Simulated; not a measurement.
# Be2− (doublet): from Hartree-Fock to the top rungs at distance Be1–Be2 = 7.523 Å, aug-cc-pVDZ

How much of the correlation energy of Be2− (doublet) does each wave-function method recover here?

The runs use an electronic-structure code, Gaussian basis; aug-cc-pVDZ, core rule «outside noble gas», up to 2 orbitals frozen.

To be run: UHF; CCSD(T) on ROHF; CCSD(T) on UHF; BCCD(T) on ROHF; CISD; CCSDT(Q) on ROHF; CCSDT(Q) on UHF; CASSCF and MRCISD+Q, 3 electrons in 3 orbitals; CASSCF and NEVPT2, 3 electrons in 3 orbitals; CASSCF and MRCISD+Q, 5 electrons in 8 orbitals; CASSCF and MRCISD+Q(relaxed), 5 electrons in 8 orbitals; CASSCF and NEVPT2, 5 electrons in 8 orbitals; Full CI; Full CI in the symmetry of the determinant.

10 further runs of the same task are left out: 7 that didn't finish, 3 set aside as unsound or not needed.

## (1) The system

The geometry derives from a PBE0/def2-TZVPD stationary point (not a proven minimum). One bond is set to the value named and the two fragments are kept rigid.

2 atoms, charge -1, spin multiplicity 2.

Atoms are counted from 1 here; the program's logs count them from 0.

No contacts short enough for the rule that draws bonds.

In the tables R marks a restricted open-shell determinant and U an unrestricted one; 'pair' is the active space of 3 electrons in 3 orbitals; 'valence' is the active space of 5 electrons in 8 orbitals; energies count from the table's Hartree-Fock row.

## (2) UHF

File in.yaml:

```yaml
crystal:
  periodic: [false, false, false]
  atoms:
    - {symbol: Be, position_ang: [0.000000, 0.000000, 0.000000]}
    - {symbol: Be, position_ang: [0.000000, 0.000000, 7.523000]}
basis:
  gaussian: {orbitals: aug-cc-pVDZ}
total_charge: -1
magnetization: {spin_polarized: true, initial_magnetization: 1}
hamiltonian: {xc: hf}
output: {orbitals: {seedname: orbitals}}
```

Launch:

```console
> dft run in.yaml --threads 1 --pin off --events-out ev --progress --plain --max-ram 2393MiB
```

Output:

```text
Functional definition: HF
  name "HF"
  cite "Fock, Z. Phys. 61, 126 (1930) doi:10.1007/BF01340294"
  parent pbe
  exchange = exact_x
  correlation = 0
380 factors; their error is unknown
mean field evaluation 1: about -792.2647 eV, gradient 2.2e0 eV
mean field evaluation 2: about -792.4367 eV, gradient 8.3e-1 eV
mean field evaluation 4: about -792.4850 eV, gradient 1.4e-1 eV
mean field evaluation 8: about -792.4875 eV, gradient 1.2e-1 eV
mean field evaluation 16: about -792.2647 eV, gradient 2.2e0 eV
mean field evaluation 32: about -792.5098 eV, gradient 1.1e-1 eV
mean field evaluation 64: about -792.6232 eV, gradient 6.8e-2 eV
mean field evaluation 96: about -792.6295 eV, gradient 5.6e-3 eV
mean field evaluation 128: about -792.5971 eV, gradient 8.0e-1 eV
mean field evaluation 160: about -791.0917 eV, gradient 5.0e0 eV
mean field evaluation 192: about -792.6294 eV, gradient 4.1e-3 eV
mean field evaluation 224: about -792.6292 eV, gradient 4.9e-3 eV
mean field evaluation 256: about -792.6262 eV, gradient 2.1e-2 eV
mean field evaluation 288: about -792.6116 eV, gradient 6.8e-2 eV
mean field evaluation 320: about -792.6293 eV, gradient 4.3e-3 eV
mean field evaluation 352: about -792.6014 eV, gradient 5.7e-2 eV
mean field evaluation 384: about -792.5854 eV, gradient 1.4e-1 eV
mean field evaluation 416: about -792.4778 eV, gradient 1.1e-1 eV
mean field -792.62954418 eV, -29.1285984851 hartree, gradient 1.9e-6 eV, S^2 0.976799; 7 other end points of the search recorded, 0 dependent functions left out
reference -792.62954418 eV, -29.1285984851 hartree; 5, 4 occupied and 41, 42 virtual orbitals, 380 factors
Total energy: -792.62954418 eV, -29.1285984851 hartree
```

Wall time 1.2 s (1 thread of Arm Neoverse V2, shared host).

From the report: ⟨S²⟩ of the determinant 0.977 (pure doublet: 0.75).

## (3) CCSD(T) on ROHF

Edit in.yaml of step 2 so:

```diff
@@ -8,4 +8,3 @@
 total_charge: -1
-magnetization: {spin_polarized: true, initial_magnetization: 1}
-hamiltonian: {xc: hf}
-output: {orbitals: {seedname: orbitals}}
+magnetization: {spin_polarized: false, initial_magnetization: 1}
+correlation: {method: ccsd_t, electrons: outside_noble_gas}
```

Launched as before.

Output, cut to the lines that bear on the results:

```text
Functional definition: HF
  name "HF"
  cite "Fock, Z. Phys. 61, 126 (1930) doi:10.1007/BF01340294"
  parent pbe
[...]
420 factors; integrals over basis functions are off by at most 2.7e-4 eV
[...]
mean field -792.60976358 eV, -29.1278715614 hartree, gradient 1.7e-6 eV, S^2 0.750000; 24 other end points of the search recorded, 0 dependent functions left out
[...]
determinant -792.60976358 eV, -29.1278715614 hartree, with singles and doubles -795.14567424 eV, -29.2210645591 hartree
determinant -792.56059147 eV, -29.1260645196 hartree, with singles and doubles -795.14094965 eV, -29.2208909339 hartree
determinant -792.46734550 eV, -29.1226377934 hartree, with singles and doubles -795.00955523 eV, -29.2160622780 hartree
determinant -792.40503780 eV, -29.1203480278 hartree, with singles and doubles -794.98839329 eV, -29.2152845907 hartree
[...]
determinant -792.56059147 eV, -29.1260645196 hartree, with singles and doubles -795.14151227 eV, -29.2209116098 hartree
determinant -792.46734550 eV, -29.1226377934 hartree, with singles and doubles -794.99843367 eV, -29.2156535681 hartree
determinant -792.40503780 eV, -29.1203480278 hartree, with singles and doubles -794.97906975 eV, -29.2149419571 hartree
2 core orbitals not correlated: weight in the atoms' cores, before any rotation towards them, 1.000 or more for the frozen orbitals, at most 0.000 for the correlated occupied ones
reference -792.60976358 eV, -29.1278715614 hartree; 3, 2 occupied and 41, 42 virtual orbitals, 420 factors
second order -1.51727613 eV of doubles, -0.00233958 eV of singles
cycle   1  -2.02044016 eV  change   -5.3e-1 eV  update   1.1e-1
[...]
cycle  12  -2.54341022 eV  change   -4.2e-6 eV  update   5.3e-6
perturbative correction -0.02976646 eV, -0.0010938971 hartree
WARN: these amplitudes may be one of several solutions (largest doubles amplitude 0.07, level shift 0.24 eV)
Total energy: -795.18294026 eV, -29.2224340601 hartree
```

It took 7 s on 1 thread of Arm Neoverse V2, shared host.

From the report: correlation -2.5732 eV; T1 0.050; largest double amplitude 0.07. The report flags that the cluster equations may have other roots.

## (4) CCSD(T) on UHF

Edit in.yaml of step 3 so:

```diff
@@ -8,3 +8,3 @@
 total_charge: -1
-magnetization: {spin_polarized: false, initial_magnetization: 1}
+magnetization: {spin_polarized: true, initial_magnetization: 1}
 correlation: {method: ccsd_t, electrons: outside_noble_gas}
```

The command is unchanged.

Output, cut to the lines that bear on the results:

```text
Functional definition: HF
  name "HF"
  cite "Fock, Z. Phys. 61, 126 (1930) doi:10.1007/BF01340294"
  parent pbe
[...]
420 factors; integrals over basis functions are off by at most 2.7e-4 eV
[...]
mean field -792.62955889 eV, -29.1285990256 hartree, gradient 1.3e-9 eV, S^2 0.977627; 40 other end points of the search recorded, 0 dependent functions left out
determinant -792.62955889 eV, -29.1285990256 hartree, with singles and doubles -795.13348169 eV, -29.2206164913 hartree
determinant -792.62953977 eV, -29.1285983230 hartree, with singles and doubles -795.13354739 eV, -29.2206189056 hartree
determinant -792.62951756 eV, -29.1285975068 hartree, with singles and doubles -795.13374610 eV, -29.2206262083 hartree
determinant -792.61991470 eV, -29.1282446081 hartree, with singles and doubles -795.13532587 eV, -29.2206842636 hartree
[...]
determinant -792.42612896 eV, -29.1211231137 hartree, with singles and doubles -794.97786391 eV, -29.2148976434 hartree
determinant -792.41711488 eV, -29.1207918522 hartree, with singles and doubles -794.97788930 eV, -29.2148985766 hartree
determinant -792.41117408 eV, -29.1205735317 hartree, with singles and doubles -794.97936191 eV, -29.2149526939 hartree
2 core orbitals not correlated: weight in the atoms' cores, before any rotation towards them, 1.000 or more for the frozen orbitals, at most 0.000 for the correlated occupied ones
reference -792.61991480 eV, -29.1282446120 hartree; 3, 2 occupied and 41, 42 virtual orbitals, 420 factors
second order -1.38026682 eV of doubles, -0.00000000 eV of singles
cycle   1  -1.85051767 eV  change   -5.0e-1 eV  update   1.2e-1
[...]
cycle  15  -2.53227938 eV  change    1.4e-6 eV  update   3.0e-6
perturbative correction -0.03057929 eV, -0.0011237681 hartree
WARN: these amplitudes may be one of several solutions (largest doubles amplitude 0.07, level shift 0.28 eV)
Total energy: -795.18277347 eV, -29.2224279309 hartree
```

Wall time 12 s (1 thread of Arm Neoverse V2, shared host).

From the report: ⟨S²⟩ of the determinant 0.932 (pure doublet: 0.75); correlation -2.5629 eV; T1 0.094; largest double amplitude 0.07. The report flags that the cluster equations may have other roots.

## (5) BCCD(T) on ROHF

Edit in.yaml of step 4 so:

```diff
@@ -8,3 +8,3 @@
 total_charge: -1
-magnetization: {spin_polarized: true, initial_magnetization: 1}
-correlation: {method: ccsd_t, electrons: outside_noble_gas}
+magnetization: {spin_polarized: false, initial_magnetization: 1}
+correlation: {method: bccd_t, electrons: outside_noble_gas}
```

Same command.

Output, cut to the lines that bear on the results:

```text
Functional definition: HF
  name "HF"
  cite "Fock, Z. Phys. 61, 126 (1930) doi:10.1007/BF01340294"
  parent pbe
[...]
420 factors; integrals over basis functions are off by at most 2.7e-4 eV
[...]
mean field -792.60976358 eV, -29.1278715614 hartree, gradient 1.7e-6 eV, S^2 0.750000; 24 other end points of the search recorded, 0 dependent functions left out
[...]
determinant -792.60976358 eV, -29.1278715614 hartree, with singles and doubles -795.14567424 eV, -29.2210645591 hartree
determinant -792.56059147 eV, -29.1260645196 hartree, with singles and doubles -795.14094965 eV, -29.2208909339 hartree
determinant -792.46734550 eV, -29.1226377934 hartree, with singles and doubles -795.00955523 eV, -29.2160622780 hartree
determinant -792.40503780 eV, -29.1203480278 hartree, with singles and doubles -794.98839329 eV, -29.2152845907 hartree
[...]
determinant -792.56059147 eV, -29.1260645196 hartree, with singles and doubles -795.14151227 eV, -29.2209116098 hartree
determinant -792.46734550 eV, -29.1226377934 hartree, with singles and doubles -794.99843367 eV, -29.2156535681 hartree
determinant -792.40503780 eV, -29.1203480278 hartree, with singles and doubles -794.97906975 eV, -29.2149419571 hartree
2 core orbitals not correlated: weight in the atoms' cores, before any rotation towards them, 1.000 or more for the frozen orbitals, at most 0.000 for the correlated occupied ones
reference -792.60976358 eV, -29.1278715614 hartree; 3, 2 occupied and 41, 42 virtual orbitals, 420 factors
second order -1.51727613 eV of doubles, -0.00233958 eV of singles
cycle   1  -2.54680382 eV  change   -3.4e-3 eV  update   1.0e-2
[...]
cycle  10  -2.53646940 eV  change   -1.3e-6 eV  update   2.9e-6
perturbative correction -0.03653332 eV, -0.0013425749 hartree
WARN: these amplitudes may be one of several solutions (largest doubles amplitude 0.07, level shift 0.24 eV)
Total energy: -795.18276630 eV, -29.2224276672 hartree
```

Run time: 6.5 s. Hardware: 1 thread of Arm Neoverse V2, shared host.

From the report: correlation -2.5730 eV; largest double amplitude 0.07. The report flags that the cluster equations may have other roots.

## (6) CISD

Edit in.yaml of step 5 so:

```diff
@@ -9,2 +9,2 @@
 magnetization: {spin_polarized: false, initial_magnetization: 1}
-correlation: {method: bccd_t, electrons: outside_noble_gas}
+correlation: {active_space: {ras: {orbitals: [2, 1, 41], electrons: 5, max_holes: 2, max_particles: 2}, fixed_orbitals: true}}
```

The command is unchanged.

Output, cut to the lines that bear on the results:

```text
Functional definition: HF
  name "HF"
  cite "Fock, Z. Phys. 61, 126 (1930) doi:10.1007/BF01340294"
  parent pbe
[...]
420 factors; integrals over basis functions are off by at most 2.7e-4 eV
[...]
mean field -792.60976358 eV, -29.1278715614 hartree, gradient 1.7e-6 eV, S^2 0.750000; 23 other end points of the search recorded, 0 dependent functions left out
reference -792.60976358 eV, -29.1278715614 hartree; 5, 4 occupied and 41, 42 virtual orbitals, 420 factors
state -794.94059648 eV, -29.2135280906 hartree
Total energy: -794.94059648 eV, -29.2135280906 hartree
```

It took 1.7 s on 1 thread of Arm Neoverse V2, shared host.

From the report: 2,730 determinants.

## (7) CCSDT(Q) on ROHF

Edit in.yaml of step 6 so:

```diff
@@ -9,2 +9,2 @@
 magnetization: {spin_polarized: false, initial_magnetization: 1}
-correlation: {active_space: {ras: {orbitals: [2, 1, 41], electrons: 5, max_holes: 2, max_particles: 2}, fixed_orbitals: true}}
+correlation: {method: ccsdt_q, electrons: outside_noble_gas}
```

Same command.

Output, cut to the lines that bear on the results:

```text
Functional definition: HF
  name "HF"
  cite "Fock, Z. Phys. 61, 126 (1930) doi:10.1007/BF01340294"
  parent pbe
[...]
736 factors; integrals over basis functions are off by at most 9.5e-8 eV
[...]
mean field -792.60976751 eV, -29.1278717057 hartree, gradient 3.2e-8 eV, S^2 0.750000; 24 other end points of the search recorded, 0 dependent functions left out
[...]
determinant -792.60976751 eV, -29.1278717057 hartree, with singles and doubles -795.14578782 eV, -29.2210687333 hartree
determinant -792.56059720 eV, -29.1260647303 hartree, with singles and doubles -795.14105952 eV, -29.2208949716 hartree
determinant -792.46734778 eV, -29.1226378772 hartree, with singles and doubles -795.00966650 eV, -29.2160663671 hartree
determinant -792.40504264 eV, -29.1203482056 hartree, with singles and doubles -794.98850222 eV, -29.2152885939 hartree
[...]
determinant -792.56059720 eV, -29.1260647303 hartree, with singles and doubles -795.14162010 eV, -29.2209155724 hartree
determinant -792.46734778 eV, -29.1226378772 hartree, with singles and doubles -794.99854759 eV, -29.2156577546 hartree
determinant -792.40504264 eV, -29.1203482056 hartree, with singles and doubles -794.97917964 eV, -29.2149459955 hartree
[...]
2 core orbitals not correlated: weight in the atoms' cores, before any rotation towards them, 1.000 or more for the frozen orbitals, at most 0.000 for the correlated occupied ones
reference -792.60976751 eV, -29.1278717057 hartree; 3, 2 occupied and 41, 42 virtual orbitals, 736 factors
second order -1.51736129 eV of doubles, -0.00233964 eV of singles
cycle   1  -2.02052313 eV  change   -5.3e-1 eV  update   1.2e-1
[...]
cycle  20  -2.59076253 eV  change    2.1e-8 eV  update   3.9e-7
perturbative correction -0.00057716 eV, -0.0000212103 hartree
WARN: these amplitudes may be one of several solutions (largest doubles amplitude 0.07, level shift 0.25 eV)
Total energy: -795.20110720 eV, -29.2231016829 hartree
```

It took 21 s on 1 thread of Arm Neoverse V2, shared host; peak memory 0.25 GiB.

From the report: correlation -2.5913 eV; T1 0.052; largest double amplitude 0.07. The report flags that the cluster equations may have other roots.

## (8) CCSDT(Q) on UHF

Edit in.yaml of step 7 so:

```diff
@@ -8,3 +8,3 @@
 total_charge: -1
-magnetization: {spin_polarized: false, initial_magnetization: 1}
+magnetization: {spin_polarized: true, initial_magnetization: 1}
 correlation: {method: ccsdt_q, electrons: outside_noble_gas}
```

The command is unchanged.

Output, cut to the lines that bear on the results:

```text
Functional definition: HF
  name "HF"
  cite "Fock, Z. Phys. 61, 126 (1930) doi:10.1007/BF01340294"
  parent pbe
[...]
736 factors; integrals over basis functions are off by at most 9.5e-8 eV
[...]
mean field -792.62957681 eV, -29.1285996843 hartree, gradient 8.0e-10 eV, S^2 0.977740; 39 other end points of the search recorded, 0 dependent functions left out
determinant -792.62957681 eV, -29.1285996843 hartree, with singles and doubles -795.13358756 eV, -29.2206203819 hartree
determinant -792.62955765 eV, -29.1285989801 hartree, with singles and doubles -795.13365692 eV, -29.2206229309 hartree
determinant -792.62953533 eV, -29.1285981599 hartree, with singles and doubles -795.13385099 eV, -29.2206300628 hartree
determinant -792.61992970 eV, -29.1282451593 hartree, with singles and doubles -795.13543539 eV, -29.2206882884 hartree
[...]
determinant -792.42614682 eV, -29.1211237699 hartree, with singles and doubles -794.97797335 eV, -29.2149016651 hartree
determinant -792.41713049 eV, -29.1207924259 hartree, with singles and doubles -794.97799810 eV, -29.2149025748 hartree
determinant -792.41117923 eV, -29.1205737210 hartree, with singles and doubles -794.97947209 eV, -29.2149567430 hartree
[...]
2 core orbitals not correlated: weight in the atoms' cores, before any rotation towards them, 1.000 or more for the frozen orbitals, at most 0.000 for the correlated occupied ones
reference -792.61992982 eV, -29.1282451639 hartree; 3, 2 occupied and 41, 42 virtual orbitals, 736 factors
second order -1.38024680 eV of doubles, -0.00000000 eV of singles
cycle   1  -1.85047620 eV  change   -5.0e-1 eV  update   1.2e-1
[...]
cycle  22  -2.58047404 eV  change   -1.2e-8 eV  update   2.7e-7
perturbative correction -0.00056232 eV, -0.0000206647 hartree
WARN: these amplitudes may be one of several solutions (largest doubles amplitude 0.07, level shift 0.28 eV)
Total energy: -795.20096618 eV, -29.2230965004 hartree
```

Wall time 29 s (1 thread of Arm Neoverse V2, shared host).

From the report: ⟨S²⟩ of the determinant 0.932 (pure doublet: 0.75); correlation -2.5810 eV; T1 0.096; largest double amplitude 0.07. The report flags that the cluster equations may have other roots.

## (9) CASSCF and MRCISD+Q, 3 electrons in 3 orbitals

File in.yaml:

```yaml
crystal:
  periodic: [false, false, false]
  atoms:
    - {symbol: Be, position_ang: [0.000000, 0.000000, 0.000000]}
    - {symbol: Be, position_ang: [0.000000, 0.000000, 7.523000]}
basis:
  gaussian: {orbitals: aug-cc-pVDZ}
total_charge: -1
magnetization: {spin_polarized: false, initial_magnetization: 1}
correlation: {method: fic_mrcisd_q, electrons: outside_noble_gas, active_space: {window: {electrons: 3, orbitals: 3}}}
```

The command is unchanged.

Output, cut to the lines that bear on the results:

```text
Functional definition: HF
  name "HF"
  cite "Fock, Z. Phys. 61, 126 (1930) doi:10.1007/BF01340294"
  parent pbe
[...]
420 factors; integrals over basis functions are off by at most 2.7e-4 eV
[...]
mean field -792.60976358 eV, -29.1278715614 hartree, gradient 1.7e-6 eV, S^2 0.750000; 23 other end points of the search recorded, 0 dependent functions left out
reference -792.60976358 eV, -29.1278715614 hartree; 5, 4 occupied and 41, 42 virtual orbitals, 420 factors
state -793.08618619 eV, -29.1453797693 hartree
contracted CI cycle   1: correlation 0.00000000 eV, 0.0000000000 hartree, residual 5.76e0 eV
contracted CI cycle   2: correlation -1.68020924 eV, -0.0617465506 hartree, residual 2.08e0 eV
contracted CI cycle   3: correlation -1.88599489 eV, -0.0693090337 hartree, residual 6.44e-1 eV
contracted CI cycle   4: correlation -1.90374623 eV, -0.0699613837 hartree, residual 2.57e-1 eV
contracted CI cycle   5: correlation -1.90702464 eV, -0.0700818628 hartree, residual 9.63e-2 eV
contracted CI cycle   6: correlation -1.90746966 eV, -0.0700982172 hartree, residual 2.62e-2 eV
contracted CI cycle   7: correlation -1.90750324 eV, -0.0700994510 hartree, residual 8.60e-3 eV
contracted CI cycle   8: correlation -1.90750744 eV, -0.0700996053 hartree, residual 3.66e-3 eV
contracted CI cycle   9: correlation -1.90750816 eV, -0.0700996319 hartree, residual 2.06e-3 eV
contracted CI cycle  10: correlation -1.90750837 eV, -0.0700996396 hartree, residual 8.43e-4 eV
contracted CI cycle  11: correlation -1.90750841 eV, -0.0700996410 hartree, residual 4.33e-4 eV
contracted CI cycle  12: correlation -1.90750842 eV, -0.0700996414 hartree, residual 1.66e-4 eV
state -793.08618619 eV, -29.1453797693 hartree; corrected -795.28839235 eV, -29.2263093529 hartree
Total energy: -795.28839235 eV, -29.2263093529 hartree
```

Run time: 3.8 s. Hardware: 1 thread of Arm Neoverse V2, shared host.

From the report: 4 determinants; active occupations 1.89, 1.00, 0.11.

## (10) CASSCF and NEVPT2, 3 electrons in 3 orbitals

Edit in.yaml of step 9 so:

```diff
@@ -9,2 +9,2 @@
 magnetization: {spin_polarized: false, initial_magnetization: 1}
-correlation: {method: fic_mrcisd_q, electrons: outside_noble_gas, active_space: {window: {electrons: 3, orbitals: 3}}}
+correlation: {method: sc_nevpt2, electrons: outside_noble_gas, active_space: {window: {electrons: 3, orbitals: 3}}}
```

Same command.

Output, cut to the lines that bear on the results:

```text
Functional definition: HF
  name "HF"
  cite "Fock, Z. Phys. 61, 126 (1930) doi:10.1007/BF01340294"
  parent pbe
[...]
420 factors; integrals over basis functions are off by at most 2.7e-4 eV
[...]
mean field -792.60976358 eV, -29.1278715614 hartree, gradient 1.7e-6 eV, S^2 0.750000; 23 other end points of the search recorded, 0 dependent functions left out
reference -792.60976358 eV, -29.1278715614 hartree; 5, 4 occupied and 41, 42 virtual orbitals, 420 factors
state -793.08618619 eV, -29.1453797693 hartree
state -793.08618619 eV, -29.1453797693 hartree; corrected -794.17956271 eV, -29.1855606152 hartree
Total energy: -794.17956271 eV, -29.1855606152 hartree
```

Wall time 3.5 s (1 thread of Arm Neoverse V2, shared host).

From the report: 4 determinants; active occupations 1.89, 1.00, 0.11.

[end of part 1 of 2]
